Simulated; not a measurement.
**AlAs− (doublet): PBE, r2SCAN, PBE0, B3LYP, CAM-B3LYP, wB97M-V, B2PLYP, RPA-PBE over vertical spin and charge gaps, aug-cc-pVDZ**

How well do these functionals follow the top wave-function level for AlAs− (doublet) over vertical spin and charge gaps?

The runs use an electronic-structure code, Gaussian basis; aug-cc-pVDZ, all electrons in the functionals, frozen cores in the correlation of double hybrids and RPA.

To be run: PBE, r2SCAN, PBE0, B3LYP, CAM-B3LYP, wB97M-V, B2PLYP, RPA-PBE, at charge -1, doublet; charge -1, quartet; charge 0, singlet; charge 0, triplet (not every functional at every point).

21 further runs of the same task are left out: 14 that didn't finish, 7 set aside as unsound or not needed.

**1. The system**

The geometry is a PBE0/def2-TZVPD stationary point (not a proven minimum). No spin-orbit coupling is included. The filled d shell of As may be among the frozen orbitals whatever the setting's name suggests; the logs give the count.

2 atoms, charge -1, spin multiplicity 2.

Atoms are counted from 1 here; the program's logs count them from 0.

Bond lengths: Al1–As2 2.217 Å.

No dispersion term is added; wB97M-V holds VV10 nonlocal correlation. B3LYP takes the VWN-RPA correlation.

The geometry shown and the zero of energy belong to the point charge -1, doublet. The yardstick, RCCSD(T), and other wave-function levels (R restricted, U unrestricted, valence and pair active spaces) come from earlier runs.

**2. PBE, charge -1, doublet**

Contents of in.yaml:

```yaml
crystal:
  periodic: [false, false, false]
  atoms:
    - {symbol: Al, position_ang: [0.000000, 0.000000, 0.000000]}
    - {symbol: As, position_ang: [0.000000, 0.000000, 2.216800]}
basis:
  gaussian: {orbitals: aug-cc-pVDZ}
total_charge: -1
magnetization: {spin_polarized: true, initial_magnetization: 1}
hamiltonian: {xc: {name: PBE}}
output: {orbitals: {seedname: orbitals}}
```

Command:

```sh
dft run in.yaml --threads 1 --pin off --events-out ev --progress --plain --max-ram 2393MiB
```

The program printed:

```text
Functional definition: PBE
  name "PBE"
  cite "Perdew, Burke & Ernzerhof, Phys. Rev. Lett. 77, 3865 (1996) doi:10.1103/PhysRevLett.77.3865"
  parent pbe
  parameter kappa = 0.804
  parameter beta = 0.06672455060314922
  exchange = pbe_x(kappa = kappa, mu = beta*pi^2/3)
  correlation = pbe_c(beta = beta)
744 factors; their error is unknown
mean field evaluation 1: about -67424.8249 eV, gradient 8.0e0 eV
mean field evaluation 2: about -67423.2440 eV, gradient 1.5e1 eV
mean field evaluation 4: about -67425.0972 eV, gradient 1.1e0 eV
mean field evaluation 8: about -67425.1094 eV, gradient 2.2e-2 eV
mean field evaluation 16: about -67425.0868 eV, gradient 9.0e-5 eV
mean field evaluation 32: about -67424.7985 eV, gradient 1.9e-2 eV
mean field evaluation 64: about -67424.8263 eV, gradient 4.9e-1 eV
mean field evaluation 96: about -67424.1092 eV, gradient 4.1e0 eV
mean field -67425.08676037 eV, -2477.8262360783 hartree, gradient 5.8e-6 eV, S^2 0.755417; 8 other end points of the search recorded, 0 dependent functions left out
reference -67425.08679939 eV, -2477.8262375123 hartree; 24, 23 occupied and 39, 40 virtual orbitals, 744 factors
Total energy: -67425.08679939 eV, -2477.8262375123 hartree
```

Wall time 18 s (1 thread of Intel Xeon at 2.50GHz, shared host).

From the report: ⟨S²⟩ of the determinant 0.755 (pure doublet: 0.75).

**3. PBE, charge -1, quartet**

in.yaml: that of step 2 with these lines changed.

```diff
@@ -8,3 +8,3 @@
 total_charge: -1
-magnetization: {spin_polarized: true, initial_magnetization: 1}
+magnetization: {spin_polarized: true, initial_magnetization: 3}
 hamiltonian: {xc: {name: PBE}}
```

Launched as before.

The program printed, shortened:

```text
Functional definition: PBE
  name "PBE"
  cite "Perdew, Burke & Ernzerhof, Phys. Rev. Lett. 77, 3865 (1996) doi:10.1103/PhysRevLett.77.3865"
  parent pbe
[...]
744 factors; their error is unknown
[...]
mean field -67423.26569718 eV, -2477.7593132405 hartree, gradient 2.4e-5 eV, S^2 3.754642; 17 other end points of the search recorded, 0 dependent functions left out
reference -67423.26573777 eV, -2477.7593147322 hartree; 25, 22 occupied and 38, 41 virtual orbitals, 744 factors
Total energy: -67423.26573777 eV, -2477.7593147322 hartree
```

Run time: 29 s. Hardware: 1 thread of Intel Xeon at 2.50GHz, shared host.

From the report: ⟨S²⟩ of the determinant 3.755 (pure quartet: 3.75).

From charge -1, doublet: +1.821 eV.

**4. PBE, charge 0, singlet**

in.yaml: that of step 3 with these lines changed.

```diff
@@ -7,4 +7,3 @@
   gaussian: {orbitals: aug-cc-pVDZ}
-total_charge: -1
-magnetization: {spin_polarized: true, initial_magnetization: 3}
+magnetization: {spin_polarized: true, initial_magnetization: 0}
 hamiltonian: {xc: {name: PBE}}
```

Launched as before.

The program printed, shortened:

```text
Functional definition: PBE
  name "PBE"
  cite "Perdew, Burke & Ernzerhof, Phys. Rev. Lett. 77, 3865 (1996) doi:10.1103/PhysRevLett.77.3865"
  parent pbe
[...]
744 factors; their error is unknown
[...]
mean field -67422.79129104 eV, -2477.7418791362 hartree, gradient 1.2e-6 eV, S^2 1.011806; 16 other end points of the search recorded, 0 dependent functions left out
reference -67422.79132734 eV, -2477.7418804704 hartree; 23, 23 occupied and 40, 40 virtual orbitals, 744 factors
Total energy: -67422.79132734 eV, -2477.7418804704 hartree
```

It took 39 s on 1 thread of Intel Xeon at 2.50GHz, shared host.

From the report: ⟨S²⟩ of the determinant 1.012 (pure singlet: 0.00). The determinant is far from a pure spin state, so its energy mixes those of several spin states (harmless only where they are near-degenerate, as at dissociation).

From charge -1, doublet: +2.295 eV.

**5. PBE, charge 0, triplet**

in.yaml: that of step 4 with these lines changed.

```diff
@@ -7,3 +7,3 @@
   gaussian: {orbitals: aug-cc-pVDZ}
-magnetization: {spin_polarized: true, initial_magnetization: 0}
+magnetization: {spin_polarized: true, initial_magnetization: 2}
 hamiltonian: {xc: {name: PBE}}
```

Launched as before.

The program printed:

```text
Functional definition: PBE
  name "PBE"
  cite "Perdew, Burke & Ernzerhof, Phys. Rev. Lett. 77, 3865 (1996) doi:10.1103/PhysRevLett.77.3865"
  parent pbe
  parameter kappa = 0.804
  parameter beta = 0.06672455060314922
  exchange = pbe_x(kappa = kappa, mu = beta*pi^2/3)
  correlation = pbe_c(beta = beta)
744 factors; their error is unknown
mean field evaluation 1: about -67421.1529 eV, gradient 1.3e1 eV
mean field evaluation 2: about -67402.3126 eV, gradient 4.2e1 eV
mean field evaluation 4: about -67422.8292 eV, gradient 3.4e0 eV
mean field evaluation 8: about -67422.9520 eV, gradient 2.1e-2 eV
mean field evaluation 16: about -67422.9292 eV, gradient 3.1e-5 eV
mean field evaluation 32: about -67422.9288 eV, gradient 9.8e-2 eV
mean field -67422.92919888 eV, -2477.7469471561 hartree, gradient 8.6e-6 eV, S^2 2.004924; 6 other end points of the search recorded, 0 dependent functions left out
reference -67422.92923633 eV, -2477.7469485324 hartree; 24, 22 occupied and 39, 41 virtual orbitals, 744 factors
Total energy: -67422.92923633 eV, -2477.7469485324 hartree
```

Run time: 23 s. Hardware: 1 thread of Intel Xeon at 2.50GHz, shared host.

From the report: ⟨S²⟩ of the determinant 2.005 (pure triplet: 2.00).

From charge -1, doublet: +2.158 eV.

**6. r2SCAN, charge -1, doublet**

Contents of in.yaml:

```yaml
crystal:
  periodic: [false, false, false]
  atoms:
    - {symbol: Al, position_ang: [0.000000, 0.000000, 0.000000]}
    - {symbol: As, position_ang: [0.000000, 0.000000, 2.216800]}
basis:
  gaussian: {orbitals: aug-cc-pVDZ}
total_charge: -1
magnetization: {spin_polarized: true, initial_magnetization: 1}
hamiltonian: {xc: {name: r2SCAN}}
```

Launched as before.

The program printed, shortened:

```text
Functional definition: r2SCAN
  name "r2SCAN"
  cite "Furness, Kaplan, Ning, Perdew & Sun, J. Phys. Chem. Lett. 11, 8208 (2020) doi:10.1021/acs.jpclett.0c02405"
  cite "Furness, Kaplan, Ning, Perdew & Sun, J. Phys. Chem. Lett. 11, 9248 (2020) doi:10.1021/acs.jpclett.0c03077"
  parent r2scan
[...]
744 factors; their error is unknown
[...]
mean field -67436.78811866 eV, -2478.2562530638 hartree, gradient 1.6e-5 eV, S^2 0.762564; 7 other end points of the search recorded, 0 dependent functions left out
reference -67436.78816952 eV, -2478.2562549330 hartree; 24, 23 occupied and 39, 40 virtual orbitals, 744 factors
Total energy: -67436.78816952 eV, -2478.2562549330 hartree
```

It took 20 s on 1 thread of Intel Xeon at 2.50GHz, shared host.

From the report: ⟨S²⟩ of the determinant 0.763 (pure doublet: 0.75).

**7. r2SCAN, charge 0, singlet**

in.yaml: that of step 6 with these lines changed.

```diff
@@ -7,4 +7,4 @@
   gaussian: {orbitals: aug-cc-pVDZ}
-total_charge: -1
-magnetization: {spin_polarized: true, initial_magnetization: 1}
+magnetization: {spin_polarized: true, initial_magnetization: 0}
 hamiltonian: {xc: {name: r2SCAN}}
+output: {forces: true}
```

Launched as before.

The program printed, shortened:

```text
Functional definition: r2SCAN
  name "r2SCAN"
  cite "Furness, Kaplan, Ning, Perdew & Sun, J. Phys. Chem. Lett. 11, 8208 (2020) doi:10.1021/acs.jpclett.0c02405"
  cite "Furness, Kaplan, Ning, Perdew & Sun, J. Phys. Chem. Lett. 11, 9248 (2020) doi:10.1021/acs.jpclett.0c03077"
  parent r2scan
[...]
744 factors; their error is unknown
[...]
mean field -67434.55520649 eV, -2478.1741950552 hartree, gradient 1.4e-5 eV, S^2 1.023712; 14 other end points of the search recorded, 0 dependent functions left out
[...]
reference -67434.55522469 eV, -2478.1741957241 hartree; 23, 23 occupied and 40, 40 virtual orbitals, 744 factors
Total energy: -67434.55522469 eV, -2478.1741957241 hartree
Atom 0 at     0.000000     0.000000     0.000000 Å, force     0.000000    -0.000000    -1.209957 eV/Å
Atom 1 at     0.000000     0.000000     2.216800 Å, force    -0.000000     0.000000     1.209957 eV/Å
Dipole moment:     0.000000    -0.000000    -0.466756 e Å
```

Wall time 59 s (1 thread of Intel Xeon at 2.50GHz, shared host).

From the report: ⟨S²⟩ of the determinant 1.024 (pure singlet: 0.00). The determinant is far from a pure spin state, so its energy mixes those of several spin states (harmless only where they are near-degenerate, as at dissociation).

From charge -1, doublet: +2.233 eV.

**8. r2SCAN, charge 0, triplet**

in.yaml: that of step 7 with these lines changed.

```diff
@@ -7,3 +7,3 @@
   gaussian: {orbitals: aug-cc-pVDZ}
-magnetization: {spin_polarized: true, initial_magnetization: 0}
+magnetization: {spin_polarized: true, initial_magnetization: 2}
 hamiltonian: {xc: {name: r2SCAN}}
```

Launched as before.

The program printed, shortened:

```text
Functional definition: r2SCAN
  name "r2SCAN"
  cite "Furness, Kaplan, Ning, Perdew & Sun, J. Phys. Chem. Lett. 11, 8208 (2020) doi:10.1021/acs.jpclett.0c02405"
  cite "Furness, Kaplan, Ning, Perdew & Sun, J. Phys. Chem. Lett. 11, 9248 (2020) doi:10.1021/acs.jpclett.0c03077"
  parent r2scan
[...]
744 factors; their error is unknown
[...]
mean field -67434.65329567 eV, -2478.1777997663 hartree, gradient 1.6e-5 eV, S^2 2.012294; 6 other end points of the search recorded, 0 dependent functions left out
[...]
reference -67434.65331419 eV, -2478.1778004468 hartree; 24, 22 occupied and 39, 41 virtual orbitals, 744 factors
Total energy: -67434.65331419 eV, -2478.1778004468 hartree
Atom 0 at     0.000000     0.000000     0.000000 Å, force     0.000000    -0.000000    -1.337390 eV/Å
Atom 1 at     0.000000     0.000000     2.216800 Å, force    -0.000000     0.000000     1.337390 eV/Å
Dipole moment:     0.000000    -0.000000    -0.452172 e Å
```

Run time: 39 s. Hardware: 1 thread of Intel Xeon at 2.50GHz, shared host.

From the report: ⟨S²⟩ of the determinant 2.012 (pure triplet: 2.00).

From charge -1, doublet: +2.135 eV.

**9. PBE0, charge -1, doublet**

Contents of in.yaml:

```yaml
crystal:
  periodic: [false, false, false]
  atoms:
    - {symbol: Al, position_ang: [0.000000, 0.000000, 0.000000]}
    - {symbol: As, position_ang: [0.000000, 0.000000, 2.216800]}
basis:
  gaussian: {orbitals: aug-cc-pVDZ}
total_charge: -1
magnetization: {spin_polarized: true, initial_magnetization: 1}
hamiltonian: {xc: {name: PBE0}}
output: {orbitals: {seedname: orbitals}}
```

Launched as before.

The program printed, shortened:

```text
Functional definition: PBE0
  name "PBE0"
  cite "Adamo & Barone, J. Chem. Phys. 110, 6158 (1999) doi:10.1063/1.478522"
  cite "Perdew, Burke & Ernzerhof, Phys. Rev. Lett. 77, 3865 (1996) doi:10.1103/PhysRevLett.77.3865"
  parent pbe
[...]
702 factors; integrals over basis functions are off by at most 6.1e-4 eV
[...]
mean field -67427.31215333 eV, -2477.9080177611 hartree, gradient 1.4e-6 eV, S^2 0.760337; 6 other end points of the search recorded, 0 dependent functions left out
reference -67427.31218356 eV, -2477.9080188721 hartree; 24, 23 occupied and 39, 40 virtual orbitals, 702 factors
Total energy: -67427.31218356 eV, -2477.9080188721 hartree
```

It took 14 s on 1 thread of Intel Xeon at 2.50GHz, shared host.

From the report: ⟨S²⟩ of the determinant 0.760 (pure doublet: 0.75).

**10. PBE0, charge 0, singlet**

Contents of in.yaml:

```yaml
crystal:
  periodic: [false, false, false]
  atoms:
    - {symbol: Al, position_ang: [0.000000, 0.000000, 0.000000]}
    - {symbol: As, position_ang: [0.000000, 0.000000, 2.216800]}
basis:
  gaussian: {orbitals: aug-cc-pVDZ}
magnetization: {spin_polarized: true, initial_magnetization: 0}
hamiltonian: {xc: {name: PBE0}}
output: {forces: true, orbitals: {seedname: orbitals}}
```

Same command.

The program printed, shortened:

```text
Functional definition: PBE0
  name "PBE0"
  cite "Adamo & Barone, J. Chem. Phys. 110, 6158 (1999) doi:10.1063/1.478522"
  cite "Perdew, Burke & Ernzerhof, Phys. Rev. Lett. 77, 3865 (1996) doi:10.1103/PhysRevLett.77.3865"
  parent pbe
[...]
702 factors; integrals over basis functions are off by at most 6.1e-4 eV
[...]
mean field -67425.11475501 eV, -2477.8272648624 hartree, gradient 9.7e-6 eV, S^2 1.017594; 13 other end points of the search recorded, 0 dependent functions left out
[...]
reference -67425.11478163 eV, -2477.8272658406 hartree; 23, 23 occupied and 40, 40 virtual orbitals, 702 factors
Total energy: -67425.11478163 eV, -2477.8272658406 hartree
Atom 0 at     0.000000     0.000000     0.000000 Å, force    -0.000000    -0.000000    -1.265802 eV/Å
Atom 1 at     0.000000     0.000000     2.216800 Å, force     0.000000     0.000000     1.265802 eV/Å
Dipole moment:     0.000000    -0.000000    -0.474774 e Å
```

Wall time 45 s (1 thread of Intel Xeon at 2.50GHz, shared host).

From the report: ⟨S²⟩ of the determinant 1.018 (pure singlet: 0.00). The determinant is far from a pure spin state, so its energy mixes those of several spin states (harmless only where they are near-degenerate, as at dissociation).

From charge -1, doublet: +2.197 eV.

**11. PBE0, charge 0, triplet**

in.yaml: that of step 10 with these lines changed.

```diff
@@ -7,3 +7,3 @@
   gaussian: {orbitals: aug-cc-pVDZ}
-magnetization: {spin_polarized: true, initial_magnetization: 0}
+magnetization: {spin_polarized: true, initial_magnetization: 2}
 hamiltonian: {xc: {name: PBE0}}
```

Same command.

The program printed, shortened:

```text
Functional definition: PBE0
  name "PBE0"
  cite "Adamo & Barone, J. Chem. Phys. 110, 6158 (1999) doi:10.1063/1.478522"
  cite "Perdew, Burke & Ernzerhof, Phys. Rev. Lett. 77, 3865 (1996) doi:10.1103/PhysRevLett.77.3865"
  parent pbe
[...]
702 factors; integrals over basis functions are off by at most 6.1e-4 eV
[...]
mean field -67425.24857670 eV, -2477.8321827187 hartree, gradient 2.0e-5 eV, S^2 2.010188; 1 other end points of the search recorded, 0 dependent functions left out
[...]
reference -67425.24860431 eV, -2477.8321837333 hartree; 24, 22 occupied and 39, 41 virtual orbitals, 702 factors
Total energy: -67425.24860431 eV, -2477.8321837333 hartree
Atom 0 at     0.000000     0.000000     0.000000 Å, force    -0.000000    -0.000000    -1.397251 eV/Å
Atom 1 at     0.000000     0.000000     2.216800 Å, force     0.000000     0.000000     1.397251 eV/Å
Dipole moment:     0.000000    -0.000000    -0.447865 e Å
```

Wall time 13 s (1 thread of Intel Xeon at 2.50GHz, shared host).

From the report: ⟨S²⟩ of the determinant 2.010 (pure triplet: 2.00).

From charge -1, doublet: +2.064 eV.

**12. B3LYP, charge -1, doublet**

Contents of in.yaml:

```yaml
crystal:
  periodic: [false, false, false]
  atoms:
    - {symbol: Al, position_ang: [0.000000, 0.000000, 0.000000]}
    - {symbol: As, position_ang: [0.000000, 0.000000, 2.216800]}
basis:
  gaussian: {orbitals: aug-cc-pVDZ}
total_charge: -1
magnetization: {spin_polarized: true, initial_magnetization: 1}
hamiltonian: {xc: {name: B3LYP}}
```

Launched as before.

The program printed, shortened:

```text
Functional definition: B3LYP
  name "B3LYP"
  cite "Stephens, Devlin, Chabalowski & Frisch, J. Phys. Chem. 98, 11623 (1994) doi:10.1021/j100096a001"
  cite "Becke, Phys. Rev. A 38, 3098 (1988) doi:10.1103/PhysRevA.38.3098"
  cite "Lee, Yang & Parr, Phys. Rev. B 37, 785 (1988) doi:10.1103/PhysRevB.37.785"
  cite "Vosko, Wilk & Nusair, Can. J. Phys. 58, 1200 (1980) doi:10.1139/p80-159"
[...]
702 factors; integrals over basis functions are off by at most 6.1e-4 eV
[...]
mean field -67439.48604145 eV, -2478.3553998979 hartree, gradient 3.2e-6 eV, S^2 0.756659; 6 other end points of the search recorded, 0 dependent functions left out
reference -67439.48621654 eV, -2478.3554063323 hartree; 24, 23 occupied and 39, 40 virtual orbitals, 702 factors
Total energy: -67439.48621654 eV, -2478.3554063323 hartree
```

Run time: 17 s. Hardware: 1 thread of Intel Xeon at 2.50GHz, shared host.

From the report: ⟨S²⟩ of the determinant 0.757 (pure doublet: 0.75).

**13. B3LYP, charge 0, singlet**

in.yaml: that of step 12 with these lines changed.

```diff
@@ -7,4 +7,3 @@
   gaussian: {orbitals: aug-cc-pVDZ}
-total_charge: -1
-magnetization: {spin_polarized: true, initial_magnetization: 1}
+magnetization: {spin_polarized: true, initial_magnetization: 0}
 hamiltonian: {xc: {name: B3LYP}}
```

Same command.

The program printed, shortened:

```text
Functional definition: B3LYP
  name "B3LYP"
  cite "Stephens, Devlin, Chabalowski & Frisch, J. Phys. Chem. 98, 11623 (1994) doi:10.1021/j100096a001"
  cite "Becke, Phys. Rev. A 38, 3098 (1988) doi:10.1103/PhysRevA.38.3098"
  cite "Lee, Yang & Parr, Phys. Rev. B 37, 785 (1988) doi:10.1103/PhysRevB.37.785"
  cite "Vosko, Wilk & Nusair, Can. J. Phys. 58, 1200 (1980) doi:10.1139/p80-159"
[...]
702 factors; integrals over basis functions are off by at most 6.1e-4 eV
[...]
mean field -67437.25791761 eV, -2478.2735178568 hartree, gradient 4.8e-6 eV, S^2 1.011081; 16 other end points of the search recorded, 0 dependent functions left out
reference -67437.25810130 eV, -2478.2735246074 hartree; 23, 23 occupied and 40, 40 virtual orbitals, 702 factors
Total energy: -67437.25810130 eV, -2478.2735246074 hartree
```

It took 56 s on 1 thread of Intel Xeon at 2.50GHz, shared host.

From the report: ⟨S²⟩ of the determinant 1.011 (pure singlet: 0.00). The determinant is far from a pure spin state, so its energy mixes those of several spin states (harmless only where they are near-degenerate, as at dissociation).

From charge -1, doublet: +2.228 eV.

**14. B3LYP, charge 0, triplet**

in.yaml: that of step 13 with these lines changed.

```diff
@@ -7,3 +7,3 @@
   gaussian: {orbitals: aug-cc-pVDZ}
-magnetization: {spin_polarized: true, initial_magnetization: 0}
+magnetization: {spin_polarized: true, initial_magnetization: 2}
 hamiltonian: {xc: {name: B3LYP}}
```

The command is unchanged.

The program printed, shortened:

```text
Functional definition: B3LYP
  name "B3LYP"
  cite "Stephens, Devlin, Chabalowski & Frisch, J. Phys. Chem. 98, 11623 (1994) doi:10.1021/j100096a001"
  cite "Becke, Phys. Rev. A 38, 3098 (1988) doi:10.1103/PhysRevA.38.3098"
  cite "Lee, Yang & Parr, Phys. Rev. B 37, 785 (1988) doi:10.1103/PhysRevB.37.785"
  cite "Vosko, Wilk & Nusair, Can. J. Phys. 58, 1200 (1980) doi:10.1139/p80-159"
[...]
702 factors; integrals over basis functions are off by at most 6.1e-4 eV
[...]
mean field -67437.38191945 eV, -2478.2780748404 hartree, gradient 1.3e-5 eV, S^2 2.007095; 6 other end points of the search recorded, 0 dependent functions left out
reference -67437.38210468 eV, -2478.2780816477 hartree; 24, 22 occupied and 39, 41 virtual orbitals, 702 factors
Total energy: -67437.38210468 eV, -2478.2780816477 hartree
```

Run time: 32 s. Hardware: 1 thread of Intel Xeon at 2.50GHz, shared host.

From the report: ⟨S²⟩ of the determinant 2.007 (pure triplet: 2.00).

From charge -1, doublet: +2.104 eV.

**15. CAM-B3LYP, charge -1, doublet**

in.yaml: that of step 14 with these lines changed.

```diff
@@ -7,3 +7,4 @@
   gaussian: {orbitals: aug-cc-pVDZ}
-magnetization: {spin_polarized: true, initial_magnetization: 2}
-hamiltonian: {xc: {name: B3LYP}}
+total_charge: -1
+magnetization: {spin_polarized: true, initial_magnetization: 1}
+hamiltonian: {xc: {name: CAM-B3LYP}}
```

Launched as before.

The program printed, shortened:

```text
Functional definition: CAM-B3LYP
  name "CAM-B3LYP"
  cite "Yanai, Tew & Handy, Chem. Phys. Lett. 393, 51 (2004) doi:10.1016/j.cplett.2004.06.011"
  cite "Iikura, Tsuneda, Yanai & Hirao, J. Chem. Phys. 115, 3540 (2001) doi:10.1063/1.1383587"
  cite "Becke, Phys. Rev. A 38, 3098 (1988) doi:10.1103/PhysRevA.38.3098"
  cite "Lee, Yang & Parr, Phys. Rev. B 37, 785 (1988) doi:10.1103/PhysRevB.37.785"
  cite "Vosko, Wilk & Nusair, Can. J. Phys. 58, 1200 (1980) doi:10.1139/p80-159"
[...]
  # Exact exchange under (alpha + beta erf(omega r))/r, Becke's under what is left of 1/r.
[...]
702 factors; integrals over basis functions are off by at most 6.1e-4 eV
282 factors; integrals over basis functions are off by at most 9.3e-6 eV
[...]
mean field -67440.95222595 eV, -2478.4092811845 hartree, gradient 6.0e-6 eV, S^2 0.786656; 4 other end points of the search recorded, 0 dependent functions left out
reference -67440.95231015 eV, -2478.4092842786 hartree; 24, 23 occupied and 39, 40 virtual orbitals, 702 factors
Total energy: -67440.95231015 eV, -2478.4092842786 hartree
```

Wall time 29 s (1 thread of Intel Xeon at 2.50GHz, shared host).

From the report: ⟨S²⟩ of the determinant 0.787 (pure doublet: 0.75).

(Part 1 of 2 ends here.)
